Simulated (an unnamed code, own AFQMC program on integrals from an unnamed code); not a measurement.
# CH4MgO2+ (doublet): AFQMC on the coupled-cluster ladder as a vertical ion, def2-TZVP

Aim: compute CH4MgO2+ (doublet) with auxiliary-field quantum Monte Carlo on the same integrals as coupled cluster, and set the energies side by side.

Program: unnamed code, Gaussian basis, and an in-house AFQMC program on its integrals; all values are calculated. Level of theory: def2-TZVP, frozen cores. These are calculated values, not measurements.

Plan: CCSD(T) on UHF; PBE (unrestricted); CCSD(T) on UHF; r2SCAN (unrestricted); PBE0 (unrestricted); CCSD(T) on UHF; B3LYP (unrestricted); wB97M-V (unrestricted); B2PLYP (unrestricted); Phaseless AFQMC, CISD trial on UHF.

### 1 What is computed

The geometry is that of the parent species, a PBE0/def2-SVP stationary point (not a proven minimum); the ion is not relaxed.

8 atoms, charge 1, spin multiplicity 2.

Atoms are counted from 1 here; the program's logs count them from 0.

Bond lengths: C1–O2 1.371 Å, C1–H5 1.109 Å, C1–H6 1.109 Å, C1–H7 1.109 Å, O2–Mg3 1.769 Å, Mg3–O4 1.759 Å, O4–H8 0.950 Å. Angles: O2–C1–H5 112.3°, O2–C1–H6 112.3°, O2–C1–H7 112.3°, H5–C1–H6 106.5°, H5–C1–H7 106.5°, H6–C1–H7 106.5°, C1–O2–Mg3 179.9°, O2–Mg3–O4 180.0°, Mg3–O4–H8 179.8°.

### 2 CCSD(T) on UHF

The input, in.yaml:

```yaml
crystal:
  periodic: [false, false, false]
  atoms:
    - {symbol: C, position_ang: [0.080367, 1.605218, -0.682482]}
    - {symbol: O, position_ang: [0.027994, 0.341962, -0.153157]}
    - {symbol: Mg, position_ang: [-0.042053, -1.288267, 0.529827]}
    - {symbol: O, position_ang: [-0.111101, -2.909184, 1.208967]}
    - {symbol: H, position_ang: [1.121693, 1.967244, -0.804060]}
    - {symbol: H, position_ang: [-0.440316, 2.349498, -0.045938]}
    - {symbol: H, position_ang: [-0.392231, 1.661020, -1.684375]}
    - {symbol: H, position_ang: [-0.152252, -3.784592, 1.575418]}
basis:
  gaussian: {orbitals: def2-TZVP}
total_charge: 1
magnetization: {spin_polarized: true, initial_magnetization: 1}
correlation: {method: ccsd_t, electrons: outside_noble_gas, hamiltonian_folder: ham}
```

Command:

```
$ dft run in.yaml --threads 1 --pin off --events-out ev --progress --plain --max-ram 16896MiB --backend cuda --devices 0, --max-vram 18GiB
```

Log:

```text
Functional definition: HF
  name "HF"
  cite "Fock, Z. Phys. 61, 126 (1930) doi:10.1007/BF01340294"
  parent pbe
  exchange = exact_x
  correlation = 0
1085 factors; integrals over basis functions are off by at most 1.3e-3 eV
mean field evaluation 1: about -10584.4627 eV, gradient 5.3e1 eV
mean field evaluation 2: about -10584.4650 eV, gradient 5.3e1 eV
mean field evaluation 4: about -10594.7943 eV, gradient 4.6e0 eV
mean field evaluation 8: about -10595.5032 eV, gradient 4.8e-1 eV
mean field evaluation 16: about -10595.5063 eV, gradient 4.9e-1 eV
mean field evaluation 32: about -10595.5071 eV, gradient 2.5e-9 eV
mean field evaluation 64: about -10595.5071 eV, gradient 1.8e-4 eV
mean field evaluation 96: about -10595.5071 eV, gradient 1.2e-4 eV
mean field evaluation 128: about -10595.5070 eV, gradient 1.1e-1 eV
mean field evaluation 160: about -10595.4803 eV, gradient 2.8e0 eV
mean field evaluation 192: about -10594.6236 eV, gradient 2.1e-4 eV
mean field evaluation 224: about -10594.6236 eV, gradient 1.4e-2 eV
mean field evaluation 256: about -10592.0135 eV, gradient 2.9e-3 eV
mean field evaluation 288: about -10592.0292 eV, gradient 2.4e-2 eV
mean field evaluation 320: about -10591.8423 eV, gradient 2.3e0 eV
mean field evaluation 352: about -10592.0134 eV, gradient 1.2e-3 eV
mean field evaluation 384: about -10591.4402 eV, gradient 4.4e0 eV
mean field evaluation 416: about -10594.6225 eV, gradient 2.7e-1 eV
mean field evaluation 448: about -10591.9467 eV, gradient 3.2e-1 eV
mean field evaluation 480: about -10591.9386 eV, gradient 3.3e-4 eV
mean field evaluation 512: about -10591.9455 eV, gradient 2.1e-1 eV
mean field evaluation 544: about -10591.8960 eV, gradient 2.0e0 eV
mean field evaluation 576: about -10592.0128 eV, gradient 5.6e-4 eV
mean field evaluation 608: about -10592.0127 eV, gradient 1.6e-2 eV
mean field evaluation 640: about -10592.0289 eV, gradient 1.1e-1 eV
mean field evaluation 672: about -10587.8857 eV, gradient 3.1e1 eV
mean field evaluation 704: about -10589.8342 eV, gradient 4.9e0 eV
mean field evaluation 736: about -10582.9697 eV, gradient 1.9e1 eV
mean field evaluation 768: about -10589.3397 eV, gradient 5.7e-2 eV
mean field evaluation 800: about -10593.7601 eV, gradient 4.1e0 eV
mean field evaluation 832: about -10593.7507 eV, gradient 3.3e0 eV
mean field evaluation 864: about -10592.0135 eV, gradient 5.0e-4 eV
mean field -10595.50710912 eV, -389.3777043676 hartree, gradient 1.4e-10 eV, S^2 0.761597; 28 other end points of the search recorded, 0 dependent functions left out
determinant -10595.50710912 eV, -389.3777043676 hartree, with singles and doubles -10613.41517808 eV, -390.0358137633 hartree
determinant -10595.50709832 eV, -389.3777039706 hartree, with singles and doubles -10613.41381235 eV, -390.0357635735 hartree
determinant -10595.50701701 eV, -389.3777009824 hartree, with singles and doubles -10613.41542206 eV, -390.0358227295 hartree
determinant -10594.62360252 eV, -389.3452360988 hartree, with singles and doubles -10612.28645446 eV, -389.9943339354 hartree
determinant -10594.04118731 eV, -389.3238327347 hartree, with singles and doubles -10612.63677183 eV, -390.0072078612 hartree
determinant -10593.70973446 eV, -389.3116520669 hartree, with singles and doubles -10612.44489291 eV, -390.0001564410 hartree
determinant -10592.02996129 eV, -389.2499215417 hartree, with singles and doubles -10608.62689481 eV, -389.8598475985 hartree
determinant -10592.02986405 eV, -389.2499179682 hartree, with singles and doubles -10608.62371133 eV, -389.8597306079 hartree
determinant -10592.02929677 eV, -389.2498971211 hartree, with singles and doubles -10608.62450999 eV, -389.8597599581 hartree
determinant -10592.02918581 eV, -389.2498930431 hartree, with singles and doubles -10608.62214609 eV, -389.8596730866 hartree
determinant -10592.02917258 eV, -389.2498925569 hartree, with singles and doubles -10608.62020597 eV, -389.8596017885 hartree
determinant -10592.01347347 eV, -389.2493156255 hartree, with singles and doubles -10608.58960174 eV, -389.8584771037 hartree
determinant -10592.01339673 eV, -389.2493128053 hartree, with singles and doubles -10608.59839128 eV, -389.8588001134 hartree
determinant -10592.01276784 eV, -389.2492896941 hartree, with singles and doubles -10608.59788763 eV, -389.8587816045 hartree
determinant -10592.01266184 eV, -389.2492857986 hartree, with singles and doubles -10608.58877878 eV, -389.8584468603 hartree
determinant -10595.50710912 eV, -389.3777043676 hartree, with singles and doubles -10613.36066214 eV, -390.0338103395 hartree
determinant -10595.50709832 eV, -389.3777039706 hartree, with singles and doubles -10613.36066946 eV, -390.0338106084 hartree
determinant -10595.50701701 eV, -389.3777009824 hartree, with singles and doubles -10613.36057041 eV, -390.0338069685 hartree
8 core orbitals not correlated: weight in the atoms' cores, before any rotation towards them, 0.999 or more for the frozen orbitals, at most 0.001 for the correlated occupied ones
reference -10595.50710912 eV, -389.3777043676 hartree; 11, 10 occupied and 130, 131 virtual orbitals, 1085 factors
second order -16.96027905 eV of doubles, -0.00000000 eV of singles
cycle   1  -17.85355247 eV  change    5.5e-7 eV  update   2.8e-6
perturbative correction -0.57026515 eV, -0.0209568576 hartree
Total energy: -10613.93092674 eV, -390.0547671768 hartree
```

Wall time 39 s (1 × NVIDIA H100 80GB HBM3 with 1 thread of AMD EPYC 7R13 (Zen 3), shared host); peak host memory 3.4 GiB.

From the report: ⟨S²⟩ of the determinant 0.762 (pure doublet: 0.75); correlation -18.4238 eV; T1 0.027; largest double amplitude 0.03.

This run also writes the integrals to the folder ham.

### 3 PBE (unrestricted)

in.yaml: that of step 2 with these lines changed.

```diff
@@ -15,2 +15,3 @@
 magnetization: {spin_polarized: true, initial_magnetization: 1}
-correlation: {method: ccsd_t, electrons: outside_noble_gas, hamiltonian_folder: ham}
+hamiltonian: {xc: {name: PBE}}
+output: {orbitals: {seedname: orbitals}}
```

Command:

```
$ dft run in.yaml --threads 1 --pin off --events-out ev --progress --plain --max-ram 5632MiB --backend cpu
```

Log:

```text
Functional definition: PBE
  name "PBE"
  cite "Perdew, Burke & Ernzerhof, Phys. Rev. Lett. 77, 3865 (1996) doi:10.1103/PhysRevLett.77.3865"
  parent pbe
  parameter kappa = 0.804
  parameter beta = 0.06672455060314922
  exchange = pbe_x(kappa = kappa, mu = beta*pi^2/3)
  correlation = pbe_c(beta = beta)
946 factors; their error is unknown
mean field evaluation 1: about -10599.2516 eV, gradient 8.8e1 eV
mean field evaluation 2: about -10419.1134 eV, gradient 1.6e2 eV
mean field evaluation 4: about -10613.3957 eV, gradient 5.4e1 eV
mean field evaluation 8: about -10621.7671 eV, gradient 2.4e1 eV
mean field evaluation 16: about -10626.6137 eV, gradient 2.4e-2 eV
mean field evaluation 32: about -10626.5936 eV, gradient 5.6e-5 eV
mean field evaluation 64: about -10626.5932 eV, gradient 3.1e-1 eV
mean field evaluation 96: about -10626.5043 eV, gradient 5.3e-1 eV
mean field evaluation 128: about -10626.4342 eV, gradient 6.0e0 eV
mean field evaluation 160: about -10626.5022 eV, gradient 4.7e-2 eV
mean field -10626.59360982 eV, -390.5201121970 hartree, gradient 1.1e-6 eV, S^2 0.753095; 14 other end points of the search recorded, 0 dependent functions left out
reference -10626.59365494 eV, -390.5201138553 hartree; 19, 18 occupied and 130, 131 virtual orbitals, 946 factors
Total energy: -10626.59365494 eV, -390.5201138553 hartree
```

Run time: 55 s. Hardware: 1 thread of AMD EPYC 7R13 (Zen 3), shared host; peak memory 3.4 GiB.

From the report: ⟨S²⟩ of the determinant 0.753 (pure doublet: 0.75).

### 4 CCSD(T) on UHF

in.yaml: that of step 3 with these lines changed.

```diff
@@ -12,6 +12,5 @@
 basis:
-  gaussian: {orbitals: def2-TZVP}
+  gaussian: {orbitals: def2-TZVPP}
 total_charge: 1
 magnetization: {spin_polarized: true, initial_magnetization: 1}
-hamiltonian: {xc: {name: PBE}}
-output: {orbitals: {seedname: orbitals}}
+correlation: {method: ccsd_t, electrons: outside_noble_gas}
```

Command:

```
$ dft run in.yaml --threads 1 --pin off --events-out ev --progress --plain --max-ram 16896MiB --backend cuda --devices 0, --max-vram 18GiB
```

Log:

```text
Functional definition: HF
  name "HF"
  cite "Fock, Z. Phys. 61, 126 (1930) doi:10.1007/BF01340294"
  parent pbe
  exchange = exact_x
  correlation = 0
1181 factors; integrals over basis functions are off by at most 1.1e-3 eV
mean field evaluation 1: about -10584.5379 eV, gradient 5.3e1 eV
mean field evaluation 2: about -10584.5409 eV, gradient 5.3e1 eV
mean field evaluation 4: about -10594.8627 eV, gradient 4.6e0 eV
mean field evaluation 8: about -10595.5711 eV, gradient 4.9e-1 eV
mean field evaluation 16: about -10595.5749 eV, gradient 7.9e-2 eV
mean field evaluation 32: about -10595.5750 eV, gradient 9.0e-6 eV
mean field evaluation 64: about -10595.2361 eV, gradient 3.1e0 eV
mean field evaluation 96: about -10595.5750 eV, gradient 6.9e-6 eV
mean field evaluation 128: about -10595.5743 eV, gradient 4.4e-1 eV
mean field evaluation 160: about -10595.5749 eV, gradient 1.7e-3 eV
mean field evaluation 192: about -10595.5749 eV, gradient 1.0e-2 eV
mean field evaluation 224: about -10595.5750 eV, gradient 3.5e-3 eV
mean field evaluation 256: about -10594.6888 eV, gradient 2.5e-5 eV
mean field evaluation 288: about -10594.6888 eV, gradient 4.5e-4 eV
mean field evaluation 320: about -10592.0017 eV, gradient 2.2e0 eV
mean field evaluation 352: about -10592.0977 eV, gradient 1.6e-3 eV
mean field evaluation 384: about -10592.0875 eV, gradient 2.8e-1 eV
mean field evaluation 416: about -10590.6394 eV, gradient 6.4e0 eV
mean field evaluation 448: about -10591.5320 eV, gradient 8.4e0 eV
mean field evaluation 480: about -10594.6142 eV, gradient 4.1e0 eV
mean field evaluation 512: about -10592.0164 eV, gradient 4.4e-1 eV
mean field evaluation 544: about -10592.0071 eV, gradient 7.6e-3 eV
mean field evaluation 576: about -10592.0096 eV, gradient 3.3e-1 eV
mean field evaluation 608: about -10588.3400 eV, gradient 2.9e1 eV
mean field evaluation 640: about -10592.0812 eV, gradient 4.4e-3 eV
mean field evaluation 672: about -10592.0813 eV, gradient 6.6e-2 eV
mean field evaluation 704: about -10591.9312 eV, gradient 2.3e0 eV
mean field evaluation 736: about -10592.0983 eV, gradient 9.0e-4 eV
mean field evaluation 768: about -10589.8276 eV, gradient 4.5e0 eV
mean field evaluation 800: about -10589.4129 eV, gradient 4.7e-1 eV
mean field evaluation 832: about -10589.5299 eV, gradient 9.6e0 eV
mean field evaluation 864: about -10594.1108 eV, gradient 7.0e-1 eV
mean field evaluation 896: about -10595.5328 eV, gradient 3.5e0 eV
mean field evaluation 928: about -10592.0819 eV, gradient 5.1e-4 eV
mean field -10595.57496952 eV, -389.3801981911 hartree, gradient 2.8e-10 eV, S^2 0.761606; 30 other end points of the search recorded, 0 dependent functions left out
determinant -10595.57496952 eV, -389.3801981911 hartree, with singles and doubles -10613.77934470 eV, -390.0491966396 hartree
determinant -10595.57495878 eV, -389.3801977965 hartree, with singles and doubles -10613.77878357 eV, -390.0491760187 hartree
determinant -10595.57487673 eV, -389.3801947811 hartree, with singles and doubles -10613.77995912 eV, -390.0492192192 hartree
determinant -10594.68877827 eV, -389.3476312634 hartree, with singles and doubles -10612.65808980 eV, -390.0079912822 hartree
determinant -10594.10709720 eV, -389.3262548786 hartree, with singles and doubles -10613.00669680 eV, -390.0208023530 hartree
determinant -10593.77617276 eV, -389.3140936297 hartree, with singles and doubles -10612.81760989 eV, -390.0138535374 hartree
determinant -10592.09844122 eV, -389.2524381325 hartree, with singles and doubles -10608.98483995 eV, -389.8730018398 hartree
determinant -10592.09834324 eV, -389.2524345319 hartree, with singles and doubles -10608.98159651 eV, -389.8728826457 hartree
determinant -10592.09777527 eV, -389.2524136594 hartree, with singles and doubles -10608.98400527 eV, -389.8729711662 hartree
determinant -10592.09766355 eV, -389.2524095539 hartree, with singles and doubles -10608.98102950 eV, -389.8728618083 hartree
determinant -10592.09764916 eV, -389.2524090251 hartree, with singles and doubles -10608.97849655 eV, -389.8727687244 hartree
determinant -10592.08194856 eV, -389.2518320386 hartree, with singles and doubles -10608.95149359 eV, -389.8717763838 hartree
determinant -10592.08187204 eV, -389.2518292263 hartree, with singles and doubles -10608.95942767 eV, -389.8720679561 hartree
determinant -10592.08124054 eV, -389.2518060195 hartree, with singles and doubles -10608.95946882 eV, -389.8720694680 hartree
determinant -10592.08113392 eV, -389.2518021012 hartree, with singles and doubles -10608.95087800 eV, -389.8717537613 hartree
determinant -10595.57496952 eV, -389.3801981911 hartree, with singles and doubles -10613.67456852 eV, -390.0453461863 hartree
determinant -10595.57495878 eV, -389.3801977965 hartree, with singles and doubles -10613.67457425 eV, -390.0453463968 hartree
determinant -10595.57487673 eV, -389.3801947811 hartree, with singles and doubles -10613.67447531 eV, -390.0453427606 hartree
8 core orbitals not correlated: weight in the atoms' cores, before any rotation towards them, 0.999 or more for the frozen orbitals, at most 0.001 for the correlated occupied ones
reference -10595.57496952 eV, -389.3801981911 hartree; 11, 10 occupied and 162, 163 virtual orbitals, 1181 factors
second order -17.24823331 eV of doubles, -0.00000000 eV of singles
cycle   1  -18.09959855 eV  change    4.5e-7 eV  update   2.9e-6
perturbative correction -0.58791337 eV, -0.0216054177 hartree
Total energy: -10614.26248144 eV, -390.0669515873 hartree
```

Run time: 49 s. Hardware: 1 × NVIDIA H100 80GB HBM3 with 1 thread of AMD EPYC 7R13 (Zen 3), shared host; peak host memory 3.4 GiB.

From the report: ⟨S²⟩ of the determinant 0.762 (pure doublet: 0.75); correlation -18.6875 eV; T1 0.026; largest double amplitude 0.03.

### 5 r2SCAN (unrestricted)

in.yaml: that of step 4 with these lines changed.

```diff
@@ -12,5 +12,5 @@
 basis:
-  gaussian: {orbitals: def2-TZVPP}
+  gaussian: {orbitals: def2-TZVP}
 total_charge: 1
 magnetization: {spin_polarized: true, initial_magnetization: 1}
-correlation: {method: ccsd_t, electrons: outside_noble_gas}
+hamiltonian: {xc: {name: r2SCAN}}
```

Command:

```
$ dft run in.yaml --threads 1 --pin off --events-out ev --progress --plain --max-ram 5632MiB --backend cpu
```

Log:

```text
Functional definition: r2SCAN
  name "r2SCAN"
  cite "Furness, Kaplan, Ning, Perdew & Sun, J. Phys. Chem. Lett. 11, 8208 (2020) doi:10.1021/acs.jpclett.0c02405"
  cite "Furness, Kaplan, Ning, Perdew & Sun, J. Phys. Chem. Lett. 11, 9248 (2020) doi:10.1021/acs.jpclett.0c03077"
  parent r2scan
  parameter k0 = 0.174
  parameter k1 = 0.065
  parameter a1 = 4.9479
  exchange = r2scan_x(k0 = k0, k1 = k1, a1 = a1)
  correlation = r2scan_c
946 factors; their error is unknown
mean field evaluation 1: about -10608.8720 eV, gradient 8.2e1 eV
mean field evaluation 2: about -10471.0904 eV, gradient 1.4e2 eV
mean field evaluation 4: about -10629.5681 eV, gradient 2.3e1 eV
mean field evaluation 8: about -10627.7973 eV, gradient 2.5e1 eV
mean field evaluation 16: about -10632.3848 eV, gradient 6.8e-3 eV
mean field evaluation 32: about -10632.3848 eV, gradient 1.3e-6 eV
mean field evaluation 64: about -10632.3849 eV, gradient 2.2e-3 eV
mean field evaluation 96: about -10632.2486 eV, gradient 2.3e0 eV
mean field evaluation 128: about -10632.3849 eV, gradient 9.2e-4 eV
mean field evaluation 160: about -10632.3837 eV, gradient 1.7e-1 eV
mean field -10632.38489570 eV, -390.7329380276 hartree, gradient 2.9e-6 eV, S^2 0.756517; 12 other end points of the search recorded, 0 dependent functions left out
reference -10632.38491518 eV, -390.7329387437 hartree; 19, 18 occupied and 130, 131 virtual orbitals, 946 factors
Total energy: -10632.38491518 eV, -390.7329387437 hartree
```

Run time: 2.2 min. Hardware: 1 thread of AMD EPYC 7R13 (Zen 3), shared host; peak memory 3.4 GiB.

From the report: ⟨S²⟩ of the determinant 0.757 (pure doublet: 0.75).

### 6 PBE0 (unrestricted)

in.yaml: that of step 5 with these lines changed.

```diff
@@ -15,2 +15,3 @@
 magnetization: {spin_polarized: true, initial_magnetization: 1}
-hamiltonian: {xc: {name: r2SCAN}}
+hamiltonian: {xc: {name: PBE0}}
+output: {orbitals: {seedname: orbitals}}
```

The command is unchanged.

Log:

```text
Functional definition: PBE0
  name "PBE0"
  cite "Adamo & Barone, J. Chem. Phys. 110, 6158 (1999) doi:10.1063/1.478522"
  cite "Perdew, Burke & Ernzerhof, Phys. Rev. Lett. 77, 3865 (1996) doi:10.1103/PhysRevLett.77.3865"
  parent pbe
  parameter a = 0.25
  parameter kappa = 0.804
  parameter beta = 0.06672455060314922
  exchange = (1 - a)*pbe_x(kappa = kappa, mu = beta*pi^2/3) + a*exact_x
  correlation = pbe_c(beta = beta)
946 factors; their error is unknown
mean field evaluation 1: about -10606.4917 eV, gradient 7.7e1 eV
mean field evaluation 2: about -10486.3432 eV, gradient 1.3e2 eV
mean field evaluation 4: about -10624.8569 eV, gradient 1.9e1 eV
mean field evaluation 8: about -10626.6716 eV, gradient 4.1e0 eV
mean field evaluation 16: about -10626.7818 eV, gradient 3.2e-2 eV
mean field evaluation 32: about -10626.7822 eV, gradient 6.3e-3 eV
mean field evaluation 64: about -10626.7818 eV, gradient 1.8e-1 eV
mean field evaluation 96: about -10626.2134 eV, gradient 9.5e0 eV
mean field -10626.78188731 eV, -390.5270312673 hartree, gradient 3.8e-6 eV, S^2 0.759683; 8 other end points of the search recorded, 0 dependent functions left out
reference -10626.78192210 eV, -390.5270325457 hartree; 19, 18 occupied and 130, 131 virtual orbitals, 946 factors
Total energy: -10626.78192210 eV, -390.5270325457 hartree
```

Run time: 83 s. Hardware: 1 thread of AMD EPYC 7R13 (Zen 3), shared host; peak memory 3.4 GiB.

From the report: ⟨S²⟩ of the determinant 0.760 (pure doublet: 0.75).

[end of part 1 of 2]
